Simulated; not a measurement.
# LaNi2As2: elastic constants, part 3 of 4

Aim: for LaNi2As2, find the equilibrium cell, relax to small forces and stress and get the elastic tensor.

DFT r2SCAN, scalar-relativistic, plane waves, PAW. The steps go on from the part before.

### Step 4. A stricter relaxation, with the smearing for a metal

The response runs start from a cell at rest, found with their own mesh and filling of the bands.

input.yaml reads:

```yaml
crystal:
  lattice:
    - [-2.0609539119, 2.0609539119, 5.0906203886]
    - [2.0609539119, -2.0609539119, 5.0906203886]
    - [2.0609539119, 2.0609539119, -5.0906203886]
  atoms:
    - { symbol: La, position: [0.0, 0.0, 0.0] }
    - { symbol: Ni, position: [0.25, 0.75, 0.5] }
    - { symbol: Ni, position: [0.75, 0.25, 0.5] }
    - { symbol: As, position: [0.6373533485, 0.6373533485, 0.0] }
    - { symbol: As, position: [0.3626466515, 0.3626466515, 0.0] }
basis:
  ecutwfc: 500
kpoints:
  mp_grid: { grid: [12, 12, 12] }
hamiltonian:
  xc: r2scan
scf:
  occupations: { method: fermi_dirac, width: 0.15 }
output:
  forces: true
  stress: true
  eigenvalues: true
relax:
  adjacent_minimum: "off"
  f_tol: 0.001
  max_steps: 60
  cell: { stress_tol: 0.01 }
```

Run with:

```sh
$ dft run input.yaml --threads 2 --pin off --max-ram 5120MiB --backend cpu --events-out ev --progress --plain --runs-dir out
```

The program printed:

```text
Warning: RAYON_NUM_THREADS=2 ignored (pool sized by the plan → 2); use --threads N
basis.fft_grid_basis auto: the FFT boxes are laid along the combinations [[1, 0, 1], [0, 1, 1], [0, 0, 1]] of the cell's own vectors, 4.122, 4.122 and 5.866 Å long. The dense box has 32×32×45 points. Along the cell's own vectors, as sized, it would have 45×45×45, 1.98 times as many. Of the 16 symmetry operations that the crystal satisfies within crystal.symmetry.tolerance (time reversal apart; of a slab, those that keep its plane) the dense box along the cell's own vectors carries 16, and the one as laid loses 12 of those. basis.fft_grid_basis: typed keeps the cell's own vectors: state it where this run's energies or levels are differenced outside the engine with another run's, or held beside a run that keeps those vectors.
band count auto-derived: 48 (N_el = 77.0; filled up to band 39; 47 by the electrons, moments and atoms)
Engine: dft, x86_64-unknown-linux-gnu
Pseudopotentials: kind: paw
Pseudopotential: La, paw, valence charge 11, recommended cutoff 500 eV (meta_gga), La.paw
Pseudopotential: Ni, paw, valence charge 18, recommended cutoff 500 eV (meta_gga), Ni.paw
Pseudopotential: As, paw, valence charge 15, recommended cutoff 500 eV (meta_gga), As.paw
Functional definition: r2SCAN
  parameter k0 = 0.174
  parameter k1 = 0.065
  parameter a1 = 4.9479
  exchange = r2scan_x(k0 = k0, k1 = k1, a1 = a1)
  correlation = r2scan_c
Crystal: 5 atoms, lattice volume = 86.490 Å³
Basis set: ecut = 500 eV, 2195 PW (Γ), FFT grids on a1+a3, a2+a3, a3, exchange–correlation on 128×128×180 points (64 copies of the dense FFT grid, shifted against one another)
Bands: 48, of which v1, the nominal top of the filled ones, is band 39 counted from 1 (38 counted from 0)
Symmetry: 16 space group operations
Space group: I4/mmm (ITA 139), of the structure as read, at distance tolerance 4.4e-5 Å
k-points: 163 of 1728
Non-local potential: La, projectors of the file, l = 0: 3, l = 1: 2, l = 2: 2, l = 3: 3
Non-local potential: Ni, projectors of the file, l = 0: 3, l = 1: 2, l = 2: 3, l = 3: 1
Non-local potential: As, projectors of the file, l = 0: 2, l = 1: 2, l = 2: 3, l = 3: 1
PAW form: soft (Blöchl's): semilocal exchange-correlation on the pseudo side does not see the compensation charge
PAW frozen core: La, regenerated for the run's functional (the file was generated under x = pbe(κ = 0.804, μ = 0.2195149727645171), c = pbe(β = 0.06672455060314922))
PAW frozen core: Ni, regenerated for the run's functional (the file was generated under x = pbe(κ = 0.804, μ = 0.2195149727645171), c = pbe(β = 0.06672455060314922))
PAW frozen core: As, regenerated for the run's functional (the file was generated under x = pbe(κ = 0.804, μ = 0.2195149727645171), c = pbe(β = 0.06672455060314922))
PAW one-centre angular grid: La, 974 points (default); XC on 160 Gauss nodes
PAW one-centre angular grid: Ni, 590 points (default); XC on 160 Gauss nodes
PAW one-centre angular grid: As, 590 points (default); XC on 160 Gauss nodes
Initial density: superposition of atomic densities (neutral atoms: chi_scale 0, normalization atom), corrected by the library's trained network
Initial wavefunctions: pseudopotential atomic-orbital guess
Functional: x = r2scan, c = r2scan; τ floored in thin density (d = 2e-4 eV/Å³)
SCF iter   1: F=—  HF=-27688.886702 eV  |F-HF|=—  |Δ(HF+E_count)|=         —  Δρ=3.41e-2  dr2=1.06e0  dr2_τ=1.15e-1  ethr=1.77e-3  ⟨swp⟩=5.6  Hψ=26946  notcnv=0
preconditioner: auto → Kerker (q_TF=auto, 2.676 Å⁻¹)  [metal: Δε(μ)=0.008 eV  Ē_g=8.640 eV  σ=0.150 eV  W_gap=0.01  n_scr=32 (ndim 8)  ℏωp=24.9 eV  f_vac=0.000  D(μ)=2.22/eV (n_scr^D=14)]
SCF iter   2: F=—  HF=-27689.100942 eV  |F-HF|=—  |Δ(HF+E_count)|=   2.14e-1  Δρ=3.83e-2  dr2=7.86e-1  dr2_τ=6.84e-3  ethr=1.38e-3  ⟨swp⟩=3.0  Hψ=13668  notcnv=0
SCF iter   3: F=—  HF=-27689.005060 eV  |F-HF|=—  |Δ(HF+E_count)|=   9.59e-2  Δρ=7.37e-3  dr2=1.01e-1  dr2_τ=1.95e-4  ethr=1.02e-3  ⟨swp⟩=2.1  Hψ=11218  notcnv=0
SCF iter   4: F=—  HF=-27688.989132 eV  |F-HF|=—  |Δ(HF+E_count)|=   1.59e-2  Δρ=5.66e-3  dr2=1.68e-2  dr2_τ=1.83e-4  ethr=1.32e-4  ⟨swp⟩=2.0  Hψ=10605  notcnv=0
SCF iter   5: F=—  HF=-27688.988979 eV  |F-HF|=—  |Δ(HF+E_count)|=   1.53e-4  Δρ=1.67e-3  dr2=2.95e-3  dr2_τ=1.67e-5  ethr=2.19e-5  ⟨swp⟩=2.0  Hψ=11494  notcnv=0
SCF iter   6: F=—  HF=-27688.988659 eV  |F-HF|=—  |Δ(HF+E_count)|=   3.21e-4  Δρ=1.12e-3  dr2=1.21e-3  dr2_τ=2.49e-6  ethr=3.83e-6  ⟨swp⟩=2.0  Hψ=12811  notcnv=0
SCF iter   7: F=—  HF=-27688.988591 eV  |F-HF|=—  |Δ(HF+E_count)|=   6.79e-5  Δρ=6.58e-4  dr2=3.25e-4  dr2_τ=1.52e-6  ethr=1.57e-6  ⟨swp⟩=1.5  Hψ=7927  notcnv=0
SCF iter   8: F=—  HF=-27688.988573 eV  |F-HF|=—  |Δ(HF+E_count)|=   1.81e-5  Δρ=1.61e-4  dr2=2.16e-5  dr2_τ=8.51e-8  ethr=4.22e-7  ⟨swp⟩=1.7  Hψ=8379  notcnv=0
SCF iter   9: F=—  HF=-27688.988572 eV  |F-HF|=—  |Δ(HF+E_count)|=   1.30e-7  Δρ=6.32e-5  dr2=2.81e-6  dr2_τ=1.01e-8  ethr=2.81e-8  ⟨swp⟩=2.0  Hψ=11981  notcnv=0
SCF iter  10: F=—  HF=-27688.988572 eV  |F-HF|=—  |Δ(HF+E_count)|=   3.76e-8  Δρ=1.30e-5  dr2=1.14e-7  dr2_τ=7.75e-10  ethr=3.65e-9  ⟨swp⟩=1.9  Hψ=8725  notcnv=0
SCF iter  11: F=-27688.988572 eV  HF=-27688.988572 eV  |F-HF|=2.24e-9  |Δ(HF+E_count)|=   2.80e-8  Δρ=1.58e-6  dr2=2.89e-9  dr2_τ=3.57e-11  ethr=1.30e-10  ⟨swp⟩=5.1  Hψ=31531  notcnv=0
SCF 1 converged in 11 iterations: F = -27688.988572 eV  dr2 = 2.89e-9
relax step   1: F+E_penalty+E_count = -27688.98857244 eV  Δ(F+E_penalty+E_count) = +0.000e0 eV  max|allowed force component| = 3.855e-2 eV/Å  Δτ_max = 0.0000 Å  P = +0.308 GPa  Ω = 86.490 Å³  (11 SCF iters, dr2 threshold 1.00e-7 eV, accepted)
Crystal: 5 atoms, lattice volume = 87.036 Å³
Basis set: ecut = 500 eV, 2219 PW (Γ), FFT grids on a1+a3, a2+a3, a3, exchange–correlation on 128×128×180 points (64 copies of the dense FFT grid, shifted against one another)
Initial density: handed on by an earlier stage of this run
Initial wavefunctions: those handed on with the density
iter 1 solved again at ethr=7.32e-6 eV; its pass at ethr=3.10e-3 eV (dr2=5.64e-3 eV) is discarded
SCF iter   1: F=—  HF=-27688.988164 eV  |F-HF|=—  |Δ(HF+E_count)|=         —  Δρ=2.10e-3  dr2=5.51e-3  dr2_τ=1.84e-3  ethr=7.32e-6  ⟨swp⟩=2.0  Hψ=33453  notcnv=0
preconditioner: auto → Kerker (q_TF=auto, 2.673 Å⁻¹)  [metal: Δε(μ)=0.010 eV  Ē_g=8.119 eV  σ=0.150 eV  W_gap=0.02  n_scr=32 (ndim 8)  ℏωp=24.9 eV  f_vac=0.000  D(μ)=2.65/eV (n_scr^D=14)]
SCF iter   2: F=—  HF=-27688.991092 eV  |F-HF|=—  |Δ(HF+E_count)|=   2.93e-3  Δρ=2.31e-3  dr2=2.99e-3  dr2_τ=2.24e-5  ethr=7.16e-6  ⟨swp⟩=2.0  Hψ=10515  notcnv=0
SCF iter   3: F=—  HF=-27688.990784 eV  |F-HF|=—  |Δ(HF+E_count)|=   3.08e-4  Δρ=8.21e-4  dr2=9.17e-4  dr2_τ=3.28e-6  ethr=3.88e-6  ⟨swp⟩=2.0  Hψ=9764  notcnv=0
SCF iter   4: F=—  HF=-27688.990696 eV  |F-HF|=—  |Δ(HF+E_count)|=   8.81e-5  Δρ=2.81e-4  dr2=1.36e-4  dr2_τ=5.25e-7  ethr=1.19e-6  ⟨swp⟩=2.0  Hψ=8760  notcnv=0
SCF iter   5: F=—  HF=-27688.990672 eV  |F-HF|=—  |Δ(HF+E_count)|=   2.42e-5  Δρ=2.34e-4  dr2=4.05e-5  dr2_τ=1.41e-7  ethr=1.76e-7  ⟨swp⟩=2.0  Hψ=10335  notcnv=0
SCF iter   6: F=—  HF=-27688.990668 eV  |F-HF|=—  |Δ(HF+E_count)|=   4.19e-6  Δρ=6.31e-5  dr2=3.26e-6  dr2_τ=2.01e-8  ethr=5.26e-8  ⟨swp⟩=2.0  Hψ=10300  notcnv=0
SCF iter   7: F=—  HF=-27688.990668 eV  |F-HF|=—  |Δ(HF+E_count)|=   2.92e-7  Δρ=6.67e-5  dr2=3.40e-6  dr2_τ=1.24e-8  ethr=4.24e-9  ⟨swp⟩=2.0  Hψ=9811  notcnv=0
SCF iter   8: F=-27688.990668 eV  HF=-27688.990668 eV  |F-HF|=6.28e-8  |Δ(HF+E_count)|=   2.10e-8  Δρ=1.52e-5  dr2=1.48e-7  dr2_τ=1.36e-9  ethr=6.49e-10  ⟨swp⟩=4.5  Hψ=31793  notcnv=0
SCF 2 converged in 8 iterations: F = -27688.990668 eV  dr2 = 1.48e-7
relax step   2: F+E_penalty+E_count = -27688.99066783 eV  Δ(F+E_penalty+E_count) = -2.095e-3 eV  max|allowed force component| = 2.217e-2 eV/Å  Δτ_max = 0.0066 Å  P = -0.166 GPa  Ω = 87.036 Å³  energy of the carried Pulay correction = -2.948e-4 eV  (8 SCF iters, dr2 threshold 5.00e-7 eV, accepted)
Crystal: 5 atoms, lattice volume = 87.361 Å³
Basis set: ecut = 500 eV, 2235 PW (Γ), FFT grids on a1+a3, a2+a3, a3, exchange–correlation on 128×128×180 points (64 copies of the dense FFT grid, shifted against one another)
iter 1 solved again at ethr=1.60e-5 eV; its pass at ethr=3.10e-3 eV (dr2=1.24e-2 eV) is discarded
SCF iter   1: F=—  HF=-27688.989465 eV  |F-HF|=—  |Δ(HF+E_count)|=         —  Δρ=3.23e-3  dr2=1.23e-2  dr2_τ=2.96e-3  ethr=1.60e-5  ⟨swp⟩=2.0  Hψ=36741  notcnv=0
preconditioner: auto → Kerker (q_TF=auto, 2.671 Å⁻¹)  [metal: Δε(μ)=0.006 eV  Ē_g=8.091 eV  σ=0.150 eV  W_gap=0.01  n_scr=32 (ndim 8)  ℏωp=24.8 eV  f_vac=0.000  D(μ)=2.76/eV (n_scr^D=22)]
SCF iter   2: F=—  HF=-27688.993733 eV  |F-HF|=—  |Δ(HF+E_count)|=   4.27e-3  Δρ=4.12e-3  dr2=9.22e-3  dr2_τ=6.10e-5  ethr=1.60e-5  ⟨swp⟩=2.0  Hψ=10364  notcnv=0
SCF iter   3: F=—  HF=-27688.992667 eV  |F-HF|=—  |Δ(HF+E_count)|=   1.07e-3  Δρ=7.40e-4  dr2=1.04e-3  dr2_τ=7.53e-6  ethr=1.20e-5  ⟨swp⟩=2.0  Hψ=9345  notcnv=0
SCF iter   4: F=—  HF=-27688.992526 eV  |F-HF|=—  |Δ(HF+E_count)|=   1.41e-4  Δρ=5.68e-4  dr2=2.53e-4  dr2_τ=1.58e-6  ethr=1.34e-6  ⟨swp⟩=2.0  Hψ=10299  notcnv=0
SCF iter   5: F=—  HF=-27688.992493 eV  |F-HF|=—  |Δ(HF+E_count)|=   3.36e-5  Δρ=3.18e-4  dr2=7.23e-5  dr2_τ=5.07e-7  ethr=3.28e-7  ⟨swp⟩=2.0  Hψ=10372  notcnv=0
SCF iter   6: F=—  HF=-27688.992489 eV  |F-HF|=—  |Δ(HF+E_count)|=   3.82e-6  Δρ=1.42e-4  dr2=1.53e-5  dr2_τ=7.26e-8  ethr=9.39e-8  ⟨swp⟩=2.0  Hψ=11985  notcnv=0
SCF iter   7: F=—  HF=-27688.992489 eV  |F-HF|=—  |Δ(HF+E_count)|=   6.73e-7  Δρ=1.04e-4  dr2=8.35e-6  dr2_τ=2.84e-8  ethr=1.99e-8  ⟨swp⟩=2.0  Hψ=10049  notcnv=0
SCF iter   8: F=-27688.992489 eV  HF=-27688.992489 eV  |F-HF|=1.11e-8  |Δ(HF+E_count)|=   6.72e-7  Δρ=1.23e-5  dr2=1.17e-7  dr2_τ=2.92e-9  ethr=4.62e-10  ⟨swp⟩=4.7  Hψ=34912  notcnv=0
SCF 3 converged in 8 iterations: F = -27688.992489 eV  dr2 = 1.17e-7
relax step   3: F+E_penalty+E_count = -27688.99248878 eV  Δ(F+E_penalty+E_count) = -1.821e-3 eV  max|allowed force component| = 2.272e-2 eV/Å  Δτ_max = 0.0036 Å  P = -0.283 GPa  Ω = 87.361 Å³  energy of the carried Pulay correction = -4.695e-4 eV  (8 SCF iters, dr2 threshold 3.56e-7 eV, accepted)
[... 13 lines left out ...]
relax step   4: F+E_penalty+E_count = -27688.99312205 eV  Δ(F+E_penalty+E_count) = -6.333e-4 eV  max|allowed force component| = 4.864e-3 eV/Å  Δτ_max = 0.0028 Å  P = -0.088 GPa  Ω = 87.393 Å³  energy of the carried Pulay correction = -4.867e-4 eV  (8 SCF iters, dr2 threshold 3.76e-7 eV, accepted)
[... 10 lines left out ...]
relax step   5: F+E_penalty+E_count = -27688.99316932 eV  Δ(F+E_penalty+E_count) = -4.726e-5 eV  max|allowed force component| = 1.404e-3 eV/Å  Δτ_max = 0.0003 Å  P = +0.002 GPa  Ω = 87.343 Å³  energy of the carried Pulay correction = -4.600e-4 eV  (6 SCF iters, dr2 threshold 2.57e-8 eV, accepted)
[... 10 lines left out ...]
relax step   6: F+E_penalty+E_count = -27688.99316984 eV  Δ(F+E_penalty+E_count) = -5.281e-7 eV  max|allowed force component| = 1.023e-5 eV/Å  Δτ_max = 0.0002 Å  P = +0.000 GPa  Ω = 87.343 Å³  energy of the carried Pulay correction = -4.597e-4 eV  (7 SCF iters, dr2 threshold 1.23e-10 eV, accepted)
[... 13 lines left out ...]
relax step   7: F+E_penalty+E_count = -27688.99373812 eV  Δ(F+E_penalty+E_count) = -5.683e-4 eV  max|allowed force component| = 1.069e-4 eV/Å  Δτ_max = 0.0000 Å  P = +0.002 GPa  Ω = 87.343 Å³  stress off target by 1.22e-2 GPa  SCF on the basis re-selected at this cell (its energy is not comparable with the rows above)  (9 SCF iters)
[... 13 lines left out ...]
relax step   8: F+E_penalty+E_count = -27688.99373420 eV  Δ(F+E_penalty+E_count) = +3.914e-6 eV  max|allowed force component| = 3.326e-4 eV/Å  Δτ_max = 0.0001 Å  P = +0.002 GPa  Ω = 87.353 Å³  energy of the carried Pulay correction = -5.638e-6 eV  (8 SCF iters, dr2 threshold 3.75e-10 eV, accepted)
iter 1 solved again at ethr=1.02e-7 eV; its pass at ethr=3.10e-3 eV (dr2=7.83e-5 eV) is discarded
SCF iter   1: F=—  HF=-27688.993737 eV  |F-HF|=—  |Δ(HF+E_count)|=         —  Δρ=1.06e-6  dr2=4.11e-10  dr2_τ=4.43e-10  ethr=1.02e-7  ⟨swp⟩=3.2  Hψ=49016  notcnv=0
eigensolver tolerance schedule: the retry pair's looser diagonalisation over-reported the residual by 190270.83 of it (diagonalisation noise at an unbounded share of the residual, at the tolerance the schedule requests for it); recorded, not acted on — ethr = c·dr2/N_el stays at c = 1.0e-1
preconditioner: auto → Kerker (q_TF=auto, 2.672 Å⁻¹)  [metal: Δε(μ)=0.004 eV  Ē_g=8.105 eV  σ=0.150 eV  W_gap=0.01  n_scr=32 (ndim 8)  ℏωp=24.8 eV  f_vac=0.000  D(μ)=2.79/eV (n_scr^D=22)]
SCF iter   2: F=—  HF=-27688.993738 eV  |F-HF|=—  |Δ(HF+E_count)|=   1.31e-6  Δρ=7.66e-7  dr2=2.50e-10  dr2_τ=4.08e-11  ethr=1.00e-12  ⟨swp⟩=4.0  Hψ=23839  notcnv=0
SCF iter   3: F=—  HF=-27688.993738 eV  |F-HF|=—  |Δ(HF+E_count)|=  1.93e-10  Δρ=1.18e-6  dr2=9.01e-10  dr2_τ=1.32e-11  ethr=1.00e-12  ⟨swp⟩=2.0  Hψ=9801  notcnv=0  recentre
SCF iter   4: F=—  HF=-27688.993738 eV  |F-HF|=—  |Δ(HF+E_count)|=  9.46e-11  Δρ=3.06e-7  dr2=6.68e-11  dr2_τ=3.26e-12  ethr=1.00e-12  ⟨swp⟩=2.0  Hψ=9689  notcnv=0
SCF iter   5: F=—  HF=-27688.993738 eV  |F-HF|=—  |Δ(HF+E_count)|=  7.28e-12  Δρ=1.38e-7  dr2=1.95e-11  dr2_τ=2.32e-13  ethr=1.00e-12  ⟨swp⟩=1.0  Hψ=7824  notcnv=0
SCF iter   6: F=—  HF=-27688.993738 eV  |F-HF|=—  |Δ(HF+E_count)|=  3.64e-12  Δρ=1.26e-7  dr2=1.50e-11  dr2_τ=5.70e-14  ethr=1.00e-12  ⟨swp⟩=1.0  Hψ=7824  notcnv=0
SCF iter   7: F=-27688.993738 eV  HF=-27688.993738 eV  |F-HF|=7.28e-12  |Δ(HF+E_count)|=  3.64e-12  Δρ=2.53e-8  dr2=7.63e-13  dr2_τ=3.13e-14  ethr=1.00e-12  ⟨swp⟩=4.3  Hψ=35069  notcnv=0
SCF 9 converged in 7 iterations: F = -27688.993738 eV  dr2 = 7.63e-13
relax step   9: F+E_penalty+E_count = -27688.99373832 eV  Δ(F+E_penalty+E_count) = -4.118e-6 eV  max|allowed force component| = 3.348e-4 eV/Å  Δτ_max = 0.0000 Å  P = +0.002 GPa  Ω = 87.353 Å³  stress off target by 2.95e-3 GPa  SCF on the basis re-selected at this cell (its energy is not comparable with the rows above)  (7 SCF iters)
basis re-selected at this cell: Δ(F+E_penalty+E_count) = -4.118e-6 eV, ΔP = +0.000 GPa vs the last step (what re-selecting the basis moved, of the pressure what is left beyond the Pulay correction that the steps carried, after the strain that the cell walked since its last selection, with what the two solves' SCF thresholds leave and, on support functions, any second-order correction that the steps lacked; it is no measure of the basis error at this ecutwfc). This SCF's stress stands 2.95e-3 GPa from its target on what of the cell is left free (relax.cell.stress_tol is 1.00e-2 GPa) and its largest allowed force component is 3.35e-4 eV/Å (relax.f_tol is 1.00e-3 eV/Å): within both
SCF converged after 7 iterations
Free energy (F): -27688.993738 eV
Harris-Foulkes:  -27688.993738 eV  (|F-HF|=7.28e-12)
Internal energy: -27688.779742 eV  (E = F + TS)
E sigma→0 (E₀):  -27688.886740 eV
Entropy (-TS):   -0.213996 eV (-42.799 meV/atom)
Fermi energy:    14.923863 eV
--- Per-component energies (eV) ---
  E_band       = -1097.503022
  E_kinetic    = 971.266459
  E_local      = -13195.818242  (includes V_loc(G=0)·N_el)
  E_nonlocal   = 48.835759
  E_hartree    = 6189.310378
  E_xc         = -439.955737
  E_vxc        = -565.588135  (∫ρ·V_xc dr)
  E_paw        = -12435.353255  (= ΣΔE_a)
  E_vpaw       = -769.163413  (= ΣTr[D̂ρ^β])
  E_aug_tail   = 0.000461  (compensation charges beyond the density's cutoff)
  E_vtau       = 34.343260  (kinetic-family band-sum trace: ∫τ·v_τ [+ j·A + Jᵃ·Aᵃ] dr)
  E_ewald      = -8823.619125
  E_core_change = -3.446440  (= ΣΔE_core)
  E_smearing   = -0.213996  (= −TS)
  E_closure    = -0.000000  (closes the sum)
  Σ components = -27688.993738   (vs F -27688.993738, Δ=0.00e0)
--- Forces (eV/Å), atoms counted from 1 ---
  atom   1  La     0.00000000     0.00000000     0.00000000
  atom   2  Ni     0.00000000    -0.00000000     0.00000000
  atom   3  Ni    -0.00000000    -0.00000000     0.00000000
  atom   4  As     0.00000000     0.00000000    -0.00033480
  atom   5  As     0.00000000    -0.00000000     0.00033480
  max |Σ_I F_I| component: 1.86e-17 eV/Å
--- Stress (GPa, compression-positive) ---
        0.000916       0.000000       0.000000
        0.000000       0.000916       0.000000
        0.000000       0.000000       0.002948
  P = ⅓ Tr σ = 0.0016 GPa (0.016 kbar)
--- Band table (eV; the first three rows and the last of 163) ---
  k-point 0: bands = ["-91.8718", "-91.8689", "-50.8387", "-50.8346", "-50.8193", "-50.8193", "-50.7984", "-50.7984", "-21.7118", "-21.6922", "-21.6922", "-21.6857", "-21.6857", "-21.6854", "-21.6336", "-21.6329", "-21.6242", "-21.6209", "-18.9197", "-2.3621", "-2.1287", "-2.1287", "1.2134", "3.9758", "8.3931", "10.9870", "10.9870", "11.1686", "11.1686", "11.6772", "11.9473", "12.9811", "13.1922", "13.3930", "13.3930", "13.4729", "13.9640", "14.1869", "15.6359", "15.6359", "16.6801", "17.3513", "17.3609", "17.4753", "17.4753", "17.8904", "17.8904", "18.2333"]
  k-point 1: bands = ["-91.8716", "-91.8690", "-50.8386", "-50.8347", "-50.8194", "-50.8177", "-50.8000", "-50.7983", "-21.7118", "-21.6926", "-21.6923", "-21.6859", "-21.6857", "-21.6853", "-21.6334", "-21.6328", "-21.6241", "-21.6210", "-18.9156", "-2.3490", "-2.1913", "-2.1535", "1.3599", "3.9268", "8.5065", "10.7466", "10.8674", "10.9996", "11.2634", "11.7327", "12.0074", "12.9746", "13.1864", "13.3329", "13.3596", "13.4065", "14.0359", "14.1623", "15.1972", "15.8918", "16.8734", "17.3430", "17.3777", "17.4549", "17.4664", "17.6435", "17.9416", "17.9433"]
  k-point 2: bands = ["-91.8714", "-91.8692", "-50.8382", "-50.8351", "-50.8199", "-50.8136", "-50.8043", "-50.7980", "-21.7118", "-21.6934", "-21.6924", "-21.6862", "-21.6854", "-21.6850", "-21.6329", "-21.6326", "-21.6241", "-21.6213", "-18.9047", "-2.3258", "-2.3152", "-2.2207", "1.7182", "3.8169", "8.7127", "10.2017", "10.3062", "11.0444", "11.4525", "11.8683", "12.1221", "12.9548", "13.1288", "13.2223", "13.2560", "13.2751", "14.1205", "14.1417", "14.6577", "16.4555", "17.1904", "17.2258", "17.3972", "17.4051", "17.4189", "17.5234", "17.5926", "18.1472"]
  k-point 162: bands = ["-91.8718", "-91.8689", "-50.8387", "-50.8346", "-50.8193", "-50.8193", "-50.7984", "-50.7984", "-21.7130", "-21.6944", "-21.6944", "-21.6843", "-21.6835", "-21.6835", "-21.6345", "-21.6320", "-21.6233", "-21.6218", "-18.9180", "-2.5306", "-2.1308", "-2.1308", "2.4722", "2.4819", "9.6835", "10.8590", "10.8590", "11.1808", "11.1808", "11.3870", "11.9629", "12.3398", "13.4825", "13.6959", "13.6959", "13.9639", "14.3912", "15.0026", "15.0586", "16.5619", "16.5619", "16.8040", "17.1197", "17.1197", "17.2296", "17.3826", "17.6567", "17.6710"]
--- Relaxed structure (7 steps of the walk, 7 accepted, 2 SCFs on fresh bases) ---
  F+E_penalty+E_count = -27688.99373832 eV   max|allowed force component| = 3.348e-4 eV/Å   (the final SCF, on the basis selected at the relaxed cell)
  cell:  # Å, volume = 87.3529 Å³
    - [-2.046099084887148, 2.046099084887148, 5.21631751096659]
    - [2.046099084887148, -2.046099084887148, 5.21631751096659]
    - [2.046099084887148, 2.046099084887148, -5.21631751096659]
  atoms:
    - { symbol: La, position: [1.171391990261964e-20, 1.1713919902619674e-20, 7.490479103555997e-35] }
    - { symbol: Ni, position: [0.25, 0.7499999999999999, 0.5] }
    - { symbol: Ni, position: [0.7499999999999999, 0.25, 0.5] }
    - { symbol: As, position: [0.6386559181463183, 0.6386559181463183, 3.886064203838186e-35] }
    - { symbol: As, position: [0.3613440818536819, 0.3613440818536819, 2.759980460640307e-35] }
```

Wall time 2.8 min (2 threads of Intel Xeon 6975P-C (Granite Rapids), shared host); peak memory 1.1 GiB.

Relaxation path:

```
step  energy from step 1 (eV/cell)  largest force component (eV/Å)  pressure (GPa)  volume (Å³)
   1                        0.0000                          0.0385            0.31        86.49
   2                       -0.0021                          0.0222           -0.17        87.04
   3                       -0.0039                          0.0227           -0.28        87.36
   4                       -0.0046                          0.0049           -0.09        87.39
   5                       -0.0046                          0.0014            0.00        87.34
   6                       -0.0046                          0.0000            0.00        87.34
   7                       -0.0052                          0.0001            0.00        87.34
   8                       -0.0052                          0.0003            0.00        87.35
   9                       -0.0052                          0.0003            0.00        87.35
```

Step 1 is the start. Steps 7, 9 each repeat the geometry before them on a plane-wave basis chosen anew, so the energy can jump there without any move.

Lengths and angles in the start's conventional setting:

|  | before | after | change |
| --- | --- | --- | --- |
| a (Å) | 4.122 | 4.092 | -0.7 % |
| b (Å) | 4.122 | 4.092 | -0.7 % |
| c (Å) | 10.181 | 10.433 | +2.5 % |
| volume (Å³/atom) | 17.30 | 17.47 | +1.0 % |
| shortest distance (Å) | 2.359 | 2.353 | -0.2 % |
| space group (0.01 Å) | I4/mmm | I4/mmm | same |

The run keeps the 16 symmetry operations of the start, so it could not have lowered the symmetry.

(Continued in part 4 of 4.)
